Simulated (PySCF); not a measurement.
# Fm⁸⁸⁺, Fm⁸⁹⁺: ionisation energies in even-tempered 16s10p4d4f

Wanted: the ionisation energy of fermium, up a ladder of methods.

Program: PySCF 2.14.0. Level of theory: unrestricted determinants in a Gaussian basis, no spin-orbit coupling in the energies. These are calculated values, not measurements, unless marked.

### 1 Starting point

* Element: fermium (Z = 100)
* Basis: an even-tempered Gaussian basis (16 s from 36 bohr⁻², ratio 2.5; 10 p from 46 bohr⁻², ratio 2.5; 4 d from 170 bohr⁻², ratio 2.7; 4 f from 250 bohr⁻², ratio 2.7)
* Hamiltonian: no relativity, point nucleus
* State 1: Fm⁸⁸⁺: [Ne] 3s2, closed-shell 1S
* State 2: Fm⁸⁹⁺: [Ne] 3s1, 2S determinant
* Needed too, but not shown: Fm⁹⁰⁺ [Ne] (1S)
* Methods: UHF, LDA, PBE, PBE0, r2SCAN, r2SCAN0, BLYP, MP2
* Core shells frozen in the correlated runs: outer shells: 1s2 (for Fm⁸⁸⁺)

The outer shells:

Fm88+ [Ne] 3s2
```
[Ne] core
3s [↑↓]
```

Fm89+ [Ne] 3s1
```
[Ne] core
3s [↑ ]
```

One driver process ran all states and methods and kept the integrals in memory. Each run is shown as a PySCF script that sums up its settings (the driver passes frozen orbitals as a list and adds second-order terms of double hybrids); the logs are those of the runs themselves. The driver starts from symmetry-adapted Hartree-Fock orbitals, holds the occupation by maximum overlap and uses a logarithmic radial grid for functionals, so a plain start would take other cycles.

The integrals over 94 functions and the set-up took 0.15 s of CPU time.

### 2 Fm⁸⁸⁺: the ladder of methods

**UHF**

input.py

```python
from pyscf import gto, scf, dft, mp, cc
mol = gto.M(atom="Fm 0 0 0", charge=88, spin=0, symmetry="D2h",
            basis=gto.etbs([(0, 16, 36, 2.5), (1, 10, 46, 2.5), (2, 4, 170, 2.7), (3, 4, 250, 2.7)]))
mf = scf.UHF(mol)
mf.irrep_nelec = {'Ag': (3, 3), 'B1u': (1, 1), 'B2u': (1, 1), 'B3u': (1, 1)}
mf.kernel()
```

What it wrote:

```text
damping factor = 0
level_shift factor = 0
DIIS = <class 'pyscf.scf.diis.CDIIS'>
diis_start_cycle = 1
diis_space = 10
diis_damp = 0
SCF conv_tol = 1e-09
SCF conv_tol_grad = None
number electrons alpha = 6  beta = 6
cycle= 1 E= -20074.6332750817  delta_E= 3.64e-12  |g|= 1.02e-07  |ddm|= 1.23e-07
converged SCF energy = -20074.6332750817  <S^2> = -1.2434498e-14  2S+1 = 1
```

It used 2.5 s of CPU time after the integrals (shared host).

The occupied shells:

```csv
shell,electrons,mean orbital energy (eV),spread (eV),rms radius (bohr)
1s,2,-129137.6,0,0.0175
2s,2,-29800.1,0,0.0671
2p,6,-29249.5,0,0.0574
3s,2,-12655.7,0,0.155
```

⟨S²⟩ = 0.000, ⟨L²⟩ = 0.00.

Spin-orbit constants on these orbitals (cm⁻¹; bare nucleus, screened nucleus, mean field): 2p 16110000, 15790000, 15650000.

A non-relativistic calculation at this Z misses sizeable relativistic shifts. The p, d and f levels are scalar averages; spin-orbit coupling splits them strongly at this Z.

**LDA**

input.py differs from the last one in:

```diff
@@ -3,3 +3,3 @@
             basis=gto.etbs([(0, 16, 36, 2.5), (1, 10, 46, 2.5), (2, 4, 170, 2.7), (3, 4, 250, 2.7)]))
-mf = scf.UHF(mol)
+mf = dft.UKS(mol, xc="LDA,VWN")
 mf.irrep_nelec = {'Ag': (3, 3), 'B1u': (1, 1), 'B2u': (1, 1), 'B3u': (1, 1)}
```

What it wrote:

```text
damping factor = 0
level_shift factor = 0
DIIS = <class 'pyscf.scf.diis.CDIIS'>
diis_start_cycle = 1
diis_space = 10
diis_damp = 0
SCF conv_tol = 1e-09
SCF conv_tol_grad = None
number electrons alpha = 6  beta = 6
XC functionals = LDA,VWN
    P. A. M. Dirac.,  Math. Proc. Cambridge Philos. Soc. 26, 376 (1930)
    F. Bloch.,  Z. Phys. 57, 545 (1929)
    S. H. Vosko, L. Wilk, and M. Nusair.,  Can. J. Phys. 58, 1200 (1980)
cycle= 1 E= -20062.8548584024  delta_E= -0.0115  |g|= 0.0483  |ddm|= 0.00958
cycle= 2 E= -20062.8548600734  delta_E= -1.67e-06  |g|= 0.00174  |ddm|= 0.000282
cycle= 3 E= -20062.8548600761  delta_E= -2.68e-09  |g|= 9.24e-06  |ddm|= 1.03e-05
cycle= 4 E= -20062.8548600761  delta_E= -2.91e-11  |g|= 1.36e-08  |ddm|= 5.3e-08
converged SCF energy = -20062.8548600761  <S^2> = -1.4210855e-14  2S+1 = 1
```

CPU time 0.34 s on a shared host, the integrals not counted.

**PBE**

input.py

```python
from pyscf import gto, scf, dft, mp, cc
mol = gto.M(atom="Fm 0 0 0", charge=88, spin=0, symmetry="D2h",
            basis=gto.etbs([(0, 16, 36, 2.5), (1, 10, 46, 2.5), (2, 4, 170, 2.7), (3, 4, 250, 2.7)]))
mf = dft.UKS(mol, xc="PBE")
mf.irrep_nelec = {'Ag': (3, 3), 'B1u': (1, 1), 'B2u': (1, 1), 'B3u': (1, 1)}
mf.kernel()
```

What it wrote:

```text
damping factor = 0
level_shift factor = 0
DIIS = <class 'pyscf.scf.diis.CDIIS'>
diis_start_cycle = 1
diis_space = 10
diis_damp = 0
SCF conv_tol = 1e-09
SCF conv_tol_grad = None
number electrons alpha = 6  beta = 6
XC functionals = PBE
    J. P. Perdew, K. Burke, and M. Ernzerhof.,  Phys. Rev. Lett. 77, 3865 (1996)
    J. P. Perdew, K. Burke, and M. Ernzerhof.,  Phys. Rev. Lett. 78, 1396 (1997)
    J. P. Perdew, K. Burke, and M. Ernzerhof.,  Phys. Rev. Lett. 77, 3865 (1996)
    J. P. Perdew, K. Burke, and M. Ernzerhof.,  Phys. Rev. Lett. 78, 1396 (1997)
cycle= 1 E= -20074.0789227144  delta_E= -0.00664  |g|= 0.0102  |ddm|= 0.0101
cycle= 2 E= -20074.0789227975  delta_E= -8.31e-08  |g|= 0.000371  |ddm|= 5.13e-05
cycle= 3 E= -20074.0789227977  delta_E= -1.13e-10  |g|= 3.01e-06  |ddm|= 2.29e-06
converged SCF energy = -20074.0789227977  <S^2> = -1.5987212e-14  2S+1 = 1
```

It used 0.35 s of CPU time after the integrals (shared host).

**PBE0**

input.py differs from the last one in:

```diff
@@ -3,3 +3,3 @@
             basis=gto.etbs([(0, 16, 36, 2.5), (1, 10, 46, 2.5), (2, 4, 170, 2.7), (3, 4, 250, 2.7)]))
-mf = dft.UKS(mol, xc="PBE")
+mf = dft.UKS(mol, xc="PBE0")
 mf.irrep_nelec = {'Ag': (3, 3), 'B1u': (1, 1), 'B2u': (1, 1), 'B3u': (1, 1)}
```

What it wrote:

```text
damping factor = 0
level_shift factor = 0
DIIS = <class 'pyscf.scf.diis.CDIIS'>
diis_start_cycle = 1
diis_space = 10
diis_damp = 0
SCF conv_tol = 1e-09
SCF conv_tol_grad = None
number electrons alpha = 6  beta = 6
XC functionals = PBE0
    C. Adamo and V. Barone.,  J. Chem. Phys. 110, 6158 (1999)
    M. Ernzerhof and G. E. Scuseria.,  J. Chem. Phys. 110, 5029 (1999)
cycle= 1 E= -20074.3441065527  delta_E= -0.0037  |g|= 0.00853  |ddm|= 0.00762
cycle= 2 E= -20074.3441066027  delta_E= -5e-08  |g|= 0.000207  |ddm|= 6.67e-05
cycle= 3 E= -20074.3441066028  delta_E= -7.28e-11  |g|= 4.03e-06  |ddm|= 1.12e-06
converged SCF energy = -20074.3441066028  <S^2> = -1.2434498e-14  2S+1 = 1
```

It used 0.7 s of CPU time after the integrals (shared host).

**r2SCAN**

input.py differs from the last one in:

```diff
@@ -3,3 +3,3 @@
             basis=gto.etbs([(0, 16, 36, 2.5), (1, 10, 46, 2.5), (2, 4, 170, 2.7), (3, 4, 250, 2.7)]))
-mf = dft.UKS(mol, xc="PBE0")
+mf = dft.UKS(mol, xc="R2SCAN")
 mf.irrep_nelec = {'Ag': (3, 3), 'B1u': (1, 1), 'B2u': (1, 1), 'B3u': (1, 1)}
```

What it wrote:

```text
damping factor = 0
level_shift factor = 0
DIIS = <class 'pyscf.scf.diis.CDIIS'>
diis_start_cycle = 1
diis_space = 10
diis_damp = 0
SCF conv_tol = 1e-09
SCF conv_tol_grad = None
number electrons alpha = 6  beta = 6
XC functionals = R2SCAN
    J. W. Furness, A. D. Kaplan, J. Ning, J. P. Perdew, and J. Sun.,  J. Phys. Chem. Lett. 11, 8208-8215 (2020)
    J. W. Furness, A. D. Kaplan, J. Ning, J. P. Perdew, and J. Sun.,  J. Phys. Chem. Lett. 11, 9248-9248 (2020)
    J. W. Furness, A. D. Kaplan, J. Ning, J. P. Perdew, and J. Sun.,  J. Phys. Chem. Lett. 11, 8208-8215 (2020)
    J. W. Furness, A. D. Kaplan, J. Ning, J. P. Perdew, and J. Sun.,  J. Phys. Chem. Lett. 11, 9248-9248 (2020)
cycle= 1 E= -20074.8130137499  delta_E= -0.00319  |g|= 0.0077  |ddm|= 0.00884
cycle= 2 E= -20074.8130137668  delta_E= -1.69e-08  |g|= 0.00011  |ddm|= 2.21e-05
cycle= 3 E= -20074.8130137668  delta_E= -2.18e-11  |g|= 3.93e-06  |ddm|= 7.24e-07
converged SCF energy = -20074.8130137668  <S^2> = -1.2434498e-14  2S+1 = 1
```

CPU time 0.9 s on a shared host, the integrals not counted.

**r2SCAN0**

input.py

```python
from pyscf import gto, scf, dft, mp, cc
mol = gto.M(atom="Fm 0 0 0", charge=88, spin=0, symmetry="D2h",
            basis=gto.etbs([(0, 16, 36, 2.5), (1, 10, 46, 2.5), (2, 4, 170, 2.7), (3, 4, 250, 2.7)]))
mf = dft.UKS(mol, xc="HYB_MGGA_XC_R2SCAN0")
mf.irrep_nelec = {'Ag': (3, 3), 'B1u': (1, 1), 'B2u': (1, 1), 'B3u': (1, 1)}
mf.kernel()
```

What it wrote:

```text
damping factor = 0
level_shift factor = 0
DIIS = <class 'pyscf.scf.diis.CDIIS'>
diis_start_cycle = 1
diis_space = 10
diis_damp = 0
SCF conv_tol = 1e-09
SCF conv_tol_grad = None
number electrons alpha = 6  beta = 6
XC functionals = HYB_MGGA_XC_R2SCAN0
    M. Bursch, H. Neugebauer, S. Ehlert, and S. Grimme.,  J. Chem. Phys. 156, 134105 (2022)
cycle= 1 E= -20074.9036733766  delta_E= -0.00179  |g|= 0.00638  |ddm|= 0.00644
cycle= 2 E= -20074.9036733889  delta_E= -1.24e-08  |g|= 6.12e-05  |ddm|= 1.34e-05
cycle= 3 E= -20074.903673389  delta_E= -1.09e-11  |g|= 1.99e-06  |ddm|= 4.15e-07
converged SCF energy = -20074.903673389  <S^2> = -1.2434498e-14  2S+1 = 1
```

CPU time 1.2 s on a shared host, the integrals not counted.

**BLYP**

input.py

```python
from pyscf import gto, scf, dft, mp, cc
mol = gto.M(atom="Fm 0 0 0", charge=88, spin=0, symmetry="D2h",
            basis=gto.etbs([(0, 16, 36, 2.5), (1, 10, 46, 2.5), (2, 4, 170, 2.7), (3, 4, 250, 2.7)]))
mf = dft.UKS(mol, xc="BLYP")
mf.irrep_nelec = {'Ag': (3, 3), 'B1u': (1, 1), 'B2u': (1, 1), 'B3u': (1, 1)}
mf.kernel()
```

What it wrote:

```text
damping factor = 0
level_shift factor = 0
DIIS = <class 'pyscf.scf.diis.CDIIS'>
diis_start_cycle = 1
diis_space = 10
diis_damp = 0
SCF conv_tol = 1e-09
SCF conv_tol_grad = None
number electrons alpha = 6  beta = 6
XC functionals = BLYP
    A. D. Becke.,  Phys. Rev. A 38, 3098 (1988)
    C. Lee, W. Yang, and R. G. Parr.,  Phys. Rev. B 37, 785 (1988)
    B. Miehlich, A. Savin, H. Stoll, and H. Preuss.,  Chem. Phys. Lett. 157, 200 (1989)
cycle= 1 E= -20075.1873855256  delta_E= -0.00704  |g|= 0.00637  |ddm|= 0.0111
cycle= 2 E= -20075.1873855466  delta_E= -2.1e-08  |g|= 0.000169  |ddm|= 4.12e-05
cycle= 3 E= -20075.1873855466  delta_E= -5.09e-11  |g|= 4.43e-06  |ddm|= 1.15e-06
converged SCF energy = -20075.1873855466  <S^2> = -1.3322676e-14  2S+1 = 1
```

It used 0.34 s of CPU time after the integrals (shared host).

**MP2 (outer shells)**

input.py

```python
from pyscf import gto, scf, dft, mp, cc
mol = gto.M(atom="Fm 0 0 0", charge=88, spin=0, symmetry="D2h",
            basis=gto.etbs([(0, 16, 36, 2.5), (1, 10, 46, 2.5), (2, 4, 170, 2.7), (3, 4, 250, 2.7)]))
mf = scf.UHF(mol)
mf.irrep_nelec = {'Ag': (3, 3), 'B1u': (1, 1), 'B2u': (1, 1), 'B3u': (1, 1)}
mf.kernel()
mp.UMP2(mf, frozen=1).kernel()
```

The driver printed no log here.

CPU time 0.55 s on a shared host, the integrals not counted.

With 10 electrons correlated, the MP2 correlation energy is -0.57972 hartree (-0.09858 same spin, -0.48114 opposite spin); the SCS form gives -0.61023. Largest pairs of shells: 3s-3s -0.2333, 2p-2p -0.2107, 2s-2p -0.0584, 2p-3s -0.0568, 2s-2s -0.0108.

Radial density 4πr²ρ of Fm⁸⁸⁺ at UHF:

```csv
r (bohr),density
0.000221,0.426
0.000372,1.17
0.000626,3.15
0.00105,8.17
0.00177,20.0
0.00298,44.5
0.00501,84.0
0.00843,121
0.0142,121
0.0239,108
0.0401,149
0.0675,95.8
0.113,25.2
0.191,9.27
0.321,0.177
```

(Part 1 of 2 ends here.)
